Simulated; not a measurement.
**Cu3Pd: stress in a strained cell**

Cu3Pd is deformed so: zz strain of -2 %. What stress and forces result, by LAPW, PAW and all-electron datasets made for the crystal?

Method: DFT PBEsol, scalar-relativistic.

## 1. Starting point

The structure is cubic, space group Pm-3m (No. 221). The conventional cell has a = 3.722 Å, b = 3.722 Å, c = 3.722 Å, α = 90.00°, β = 90.00°, γ = 90.00°. Cu (site symmetry 4/mmm) is surrounded by 8 Cu at 2.63 Å and 4 Pd at 2.63 Å. Around Pd (site symmetry m-3m) lie 12 Cu at 2.63 Å.

Structure file:

```
Cu Pd
1.0
     3.72200    0.00000    0.00000
     0.00000    3.72200    0.00000
     0.00000    0.00000    3.72200
Cu Pd
3 1
Cartesian
  0.0000 1.8610 1.8610
  1.8610 0.0000 1.8610
  1.8610 1.8610 0.0000
  0.0000 0.0000 0.0000
```

Atoms are numbered in the order of the input: Cu1, Cu2, Cu3, Pd4.

## 2. After the deformation

Space group Pm-3m before, P4/mmm after.

## 3. Full-potential LAPW

File input.yaml:

```yaml
crystal:
  lattice:
    - [3.722, 0.0, 0.0]
    - [0.0, 3.722, 0.0]
    - [0.0, 0.0, 3.64756]
  atoms:
    - { symbol: Cu, position: [0.0, 0.5, 0.5] }
    - { symbol: Cu, position: [0.5, 0.0, 0.5] }
    - { symbol: Cu, position: [0.5, 0.5, 0.0] }
    - { symbol: Pd, position: [0.0, 0.0, 0.0] }
kpoints:
  mp_grid: { grid: [9, 9, 9] }
  band_path:
    path:
      - [0.0, 0.0, 0.0]
      - [0.0, 0.5, 0.0]
      - [0.5, 0.5, 0.0]
      - [0.0, 0.0, 0.0]
      - [0.0, 0.0, 0.5]
      - [0.0, 0.5, 0.5]
      - [0.5, 0.5, 0.5]
      - [0.0, 0.0, 0.5]
      - [0.0, 0.5, 0.0]
    npoints: 5
scf:
  occupations: { method: fermi_dirac, width: 0.05 }
hamiltonian:
  xc: pbesol
  pseudopotentials: { kind: all_electron, lapw: { basis_error: 0.0005 } }
output:
  forces: true
  stress: true
  eigenvalues: true
```

Started as:

```
> dft run input.yaml --threads 1 --pin off --max-ram 4096MiB --backend cpu --events-out ev --progress --plain --runs-dir out
```

Log (excerpt; [...] marks lines left out):

```text
LAPW: plane waves up to 9.067 Å⁻¹, error target 5.0e-4 eV per atom; small_component_spin mean_spin; Cu in spheres of 1.285 Å, 19 of its electrons in bands, Dirac shells []; Pd in spheres of 1.320 Å, 28 of its electrons in bands, Dirac shells []
[...]
Pseudopotentials: kind: all_electron
Pseudopotential: Cu, LAPW, valence charge 19, Koelling and Harmon's equation, gaussian nucleus
Pseudopotential: Pd, LAPW, valence charge 28, Koelling and Harmon's equation, gaussian nucleus
Functional definition: PBEsol
[...]
Crystal: 4 atoms, lattice volume = 50.531 Å³
Basis set: ecut = 313.25227193927776 eV, 619 PW (Γ), exchange–correlation at level 2
Bands: 51, of which v1, the nominal top of the filled ones, is band 43 counted from 1 (42 counted from 0)
Symmetry: 16 space group operations
Space group: P4/mmm (ITA 123), of the structure as read, at distance tolerance 3.7e-5 Å
k-points: 75 of 729
[...]
SCF iter   1: F=—  HF=-272238.650070 eV  |F-HF|=—  |Δ(HF+E_count)|=         —  Δρ=6.87e-2  dr2=2.97e0  ethr=3.49e-3  ⟨swp⟩=2.0  Hψ=26027  notcnv=0
[...]
the basis was enlarged: its passes take 131.9 KiB over the memory plan, 1 of 1 planned eigensolver slots
[...]
SCF iter  14: F=-272234.537224 eV  HF=-272234.537224 eV  |F-HF|=4.00e-8  |Δ(HF+E_count)|=   1.47e-8  Δρ=5.09e-6  dr2=1.56e-8  ethr=6.94e-11  ⟨swp⟩=2.0  Hψ=10999  notcnv=0
[...]
NSCF: frozen V_eff on 41 k-points
SCF converged after 14 iterations
Free energy (F): -272234.537224 eV
[...]
E sigma→0 (E₀):  -272234.531136 eV
Entropy (-TS):   -0.012178 eV (-3.044 meV/atom)
Fermi energy:    17.577947 eV
[...]
--- Forces (eV/Å), atoms counted from 1 ---
  atom   1  Cu    -0.00000000    -0.00000000     0.00000000
  atom   2  Cu     0.00000000    -0.00000000     0.00000000
  atom   3  Cu    -0.00000000     0.00000000     0.00000000
  atom   4  Pd     0.00000000     0.00000000     0.00000000
[...]
--- Stress (GPa, compression-positive) ---
       -5.858445       0.000000       0.000000
        0.000000      -5.858445       0.000000
        0.000000       0.000000      -4.903284
  P = ⅓ Tr σ = -5.5401 GPa (-55.401 kbar)
--- Band table (eV; the first three rows and the last of 75) ---
[...]
```

Wall time 62 s (1 thread of Intel Xeon 6975P-C (Granite Rapids), shared host); peak memory 0.87 GiB.

Read from it: pressure -5.54 GPa; no gap.

## 4. PAW with frozen cores

File input.yaml:

```yaml
crystal:
  lattice:
    - [3.722, 0.0, 0.0]
    - [0.0, 3.722, 0.0]
    - [0.0, 0.0, 3.64756]
  atoms:
    - { symbol: Cu, position: [0.0, 0.5, 0.5] }
    - { symbol: Cu, position: [0.5, 0.0, 0.5] }
    - { symbol: Cu, position: [0.5, 0.5, 0.0] }
    - { symbol: Pd, position: [0.0, 0.0, 0.0] }
kpoints:
  mp_grid: { grid: [9, 9, 9] }
scf:
  occupations: { method: fermi_dirac, width: 0.05 }
hamiltonian:
  xc: pbesol
  pseudopotentials: { kind: paw }
output:
  forces: true
  stress: true
  eigenvalues: true
  efg: { contact_densities: true }
```

Started as:

```
> dft run input.yaml --threads 1 --pin off --max-ram 4096MiB --backend cpu --events-out ev --progress --plain --runs-dir out
```

Log (excerpt; [...] marks lines left out):

```text
Pd: output.efg is read without spin–orbit coupling, which moves field gradients at and beside such atoms by some per cent and up to a factor of two; PAW files take it under magnetization.noncollinear and magnetization.spin_orbit
[...]
Pseudopotentials: kind: paw
Pseudopotential: Cu, paw, valence charge 19, recommended cutoff 420 eV (normal)
Pseudopotential: Pd, paw, valence charge 18, recommended cutoff 420 eV (normal)
[... 1 set-up line as earlier in the session ...]
[...]
Crystal: 4 atoms, lattice volume = 50.531 Å³
Basis set: ecut = 420 eV, 997 PW (Γ), exchange–correlation on 50×50×50 points (8 copies of the dense FFT grid, shifted against one another)
Bands: 45, of which v1, the nominal top of the filled ones, is band 38 counted from 1 (37 counted from 0)
[... 2 set-up lines as earlier in the session ...]
k-points: 75 of 729
[...]
--- Stress (GPa, compression-positive) ---
       -5.850367       0.000000       0.000000
        0.000000      -5.850367       0.000000
        0.000000       0.000000      -4.894477
  P = ⅓ Tr σ = -5.5317 GPa (-55.317 kbar)
--- PAW observables at the nuclei: V_zz in 10²¹ V/m², potentials from the cell's mean, atoms counted from 1 ---
  atom   1  Cu V_zz =    +2.460765   η = 0.0647   by run symmetry: allowed
            electrostatic potential = -3762.965758 V   contact ρ = 147254.440558 e/Å³
  atom   2  Cu V_zz =    +2.460765   η = 0.0647   by run symmetry: allowed
            electrostatic potential = -3762.965758 V   contact ρ = 147254.440558 e/Å³
  atom   3  Cu V_zz =    +2.374048   η = 0.0000   by run symmetry: allowed
            electrostatic potential = -3762.933990 V   contact ρ = 147254.135623 e/Å³
  atom   4  Pd V_zz =    -0.031363   η = 0.0000   by run symmetry: allowed
            electrostatic potential = -7251.638971 V   contact ρ = 864352.051253 e/Å³
--- Band table (eV; the first three rows and the last of 75) ---
[...]
```

Wall time 6.2 s (1 thread of Intel Xeon 6975P-C (Granite Rapids), shared host); peak memory 0.49 GiB.

In short: pressure -5.53 GPa; no gap; Vzz Cu1 2.46 (η = 0.06), Cu3 2.37 (η = 0.00), Pd4 -0.03 (η = 0.00) (10²¹ V/m²).

## 5. Datasets made for this crystal

Changes to input.yaml since step 4:

```diff
@@ -16,3 +16,3 @@
   xc: pbesol
-  pseudopotentials: { kind: paw }
+  pseudopotentials: { kind: all_electron, datasets: crystal }
 output:
```

Started as:

```
> dft run input.yaml --threads 1 --pin off --max-ram 4096MiB --backend cpu --events-out ev --progress --plain --runs-dir out
```

Log (excerpt; [...] marks lines left out):

```text
[...]
Pd: output.efg is read without spin–orbit coupling, which moves field gradients at and beside such atoms by some per cent and up to a factor of two; PAW files take it under magnetization.noncollinear and magnetization.spin_orbit
[...]
[... 1 set-up line as earlier in the session ...]
Pseudopotential: Cu, paw, valence charge 19, recommended cutoff 300 eV (normal), Koelling and Harmon's equation, gaussian nucleus
Pseudopotential: Pd, paw, valence charge 18, recommended cutoff 300 eV (normal), Koelling and Harmon's equation, gaussian nucleus
[... 1 set-up line as earlier in the session ...]
[...]
Crystal: 4 atoms, lattice volume = 50.531 Å³
Basis set: ecut = 300 eV, 611 PW (Γ), exchange–correlation on 48×48×48 points (8 copies of the dense FFT grid, shifted against one another)
Bands: 26, of which v1, the nominal top of the filled ones, is band 22 counted from 1 (21 counted from 0)
[...]
        0.000000      -5.858602       0.000000
        0.000000       0.000000      -4.903832
  P = ⅓ Tr σ = -5.5403 GPa (-55.403 kbar)
  It holds what live shells' own plane waves past their cutoff add
--- PAW observables at the nuclei: V_zz in 10²¹ V/m², potentials from the cell's mean, atoms counted from 1 ---
  atom   1  Cu V_zz =    +2.504576   η = 0.0654   by run symmetry: allowed
            electrostatic potential = -3761.480763 V   contact ρ = 147324.811242 e/Å³
  atom   2  Cu V_zz =    +2.504576   η = 0.0654   by run symmetry: allowed
            electrostatic potential = -3761.480763 V   contact ρ = 147324.811241 e/Å³
  atom   3  Cu V_zz =    +2.414938   η = 0.0000   by run symmetry: allowed
            electrostatic potential = -3761.448455 V   contact ρ = 147324.508636 e/Å³
  atom   4  Pd V_zz =    -0.039099   η = 0.0000   by run symmetry: allowed
            electrostatic potential = -7249.824269 V   contact ρ = 864353.566055 e/Å³
--- Band table (eV; the first three rows and the last of 75) ---
[... band rows left out ...]
[...]
```

Run time: 22 s. Hardware: 1 thread of Intel Xeon 6975P-C (Granite Rapids), shared host; peak memory 0.92 GiB.

In short: pressure -5.54 GPa; no gap; Vzz Cu1 2.50 (η = 0.07), Cu3 2.41 (η = 0.00), Pd4 -0.04 (η = 0.00) (10²¹ V/m²).

## 6. Side by side

Stress (GPa, compression positive):

| method | xx | yy | zz | yz | xz | xy |
| --- | --- | --- | --- | --- | --- | --- |
| LAPW | -5.86 | -5.86 | -4.90 | 0.00 | 0.00 | 0.00 |
| PAW | -5.85 | -5.85 | -4.89 | 0.00 | 0.00 | 0.00 |
| crystal datasets | -5.86 | -5.86 | -4.90 | 0.00 | 0.00 | 0.00 |

| method | pressure (GPa) | Vzz Cu1 (10²¹ V/m²) | Vzz Cu3 (10²¹ V/m²) | Vzz Pd4 (10²¹ V/m²) | SCF cycles, by the record's count |
| --- | --- | --- | --- | --- | --- |
| LAPW | -5.54 | – | – | – | 14 |
| PAW | -5.53 | 2.46 | 2.37 | -0.03 | 8 |
| crystal datasets | -5.54 | 2.50 | 2.41 | -0.04 | 13 |

## 7. Outcome

| quantity | value |
| --- | --- |
| pressure | LAPW -5.54, PAW -5.53, crystal datasets -5.54 GPa |
| largest shear or deviatoric stress (LAPW) | 0.64 GPa |

**Reading.** The largest part of the stress beyond the pressure is 0.64 GPa in size, in the zz component; the atoms are carried along and not relaxed. No run of the undeformed cell stands beside it, so pressure and stress hold what the given cell had before the change, as far as its symmetry allows. PAW: stress within 0.01 GPa of LAPW. Crystal datasets: stress within 0.01 GPa of LAPW.
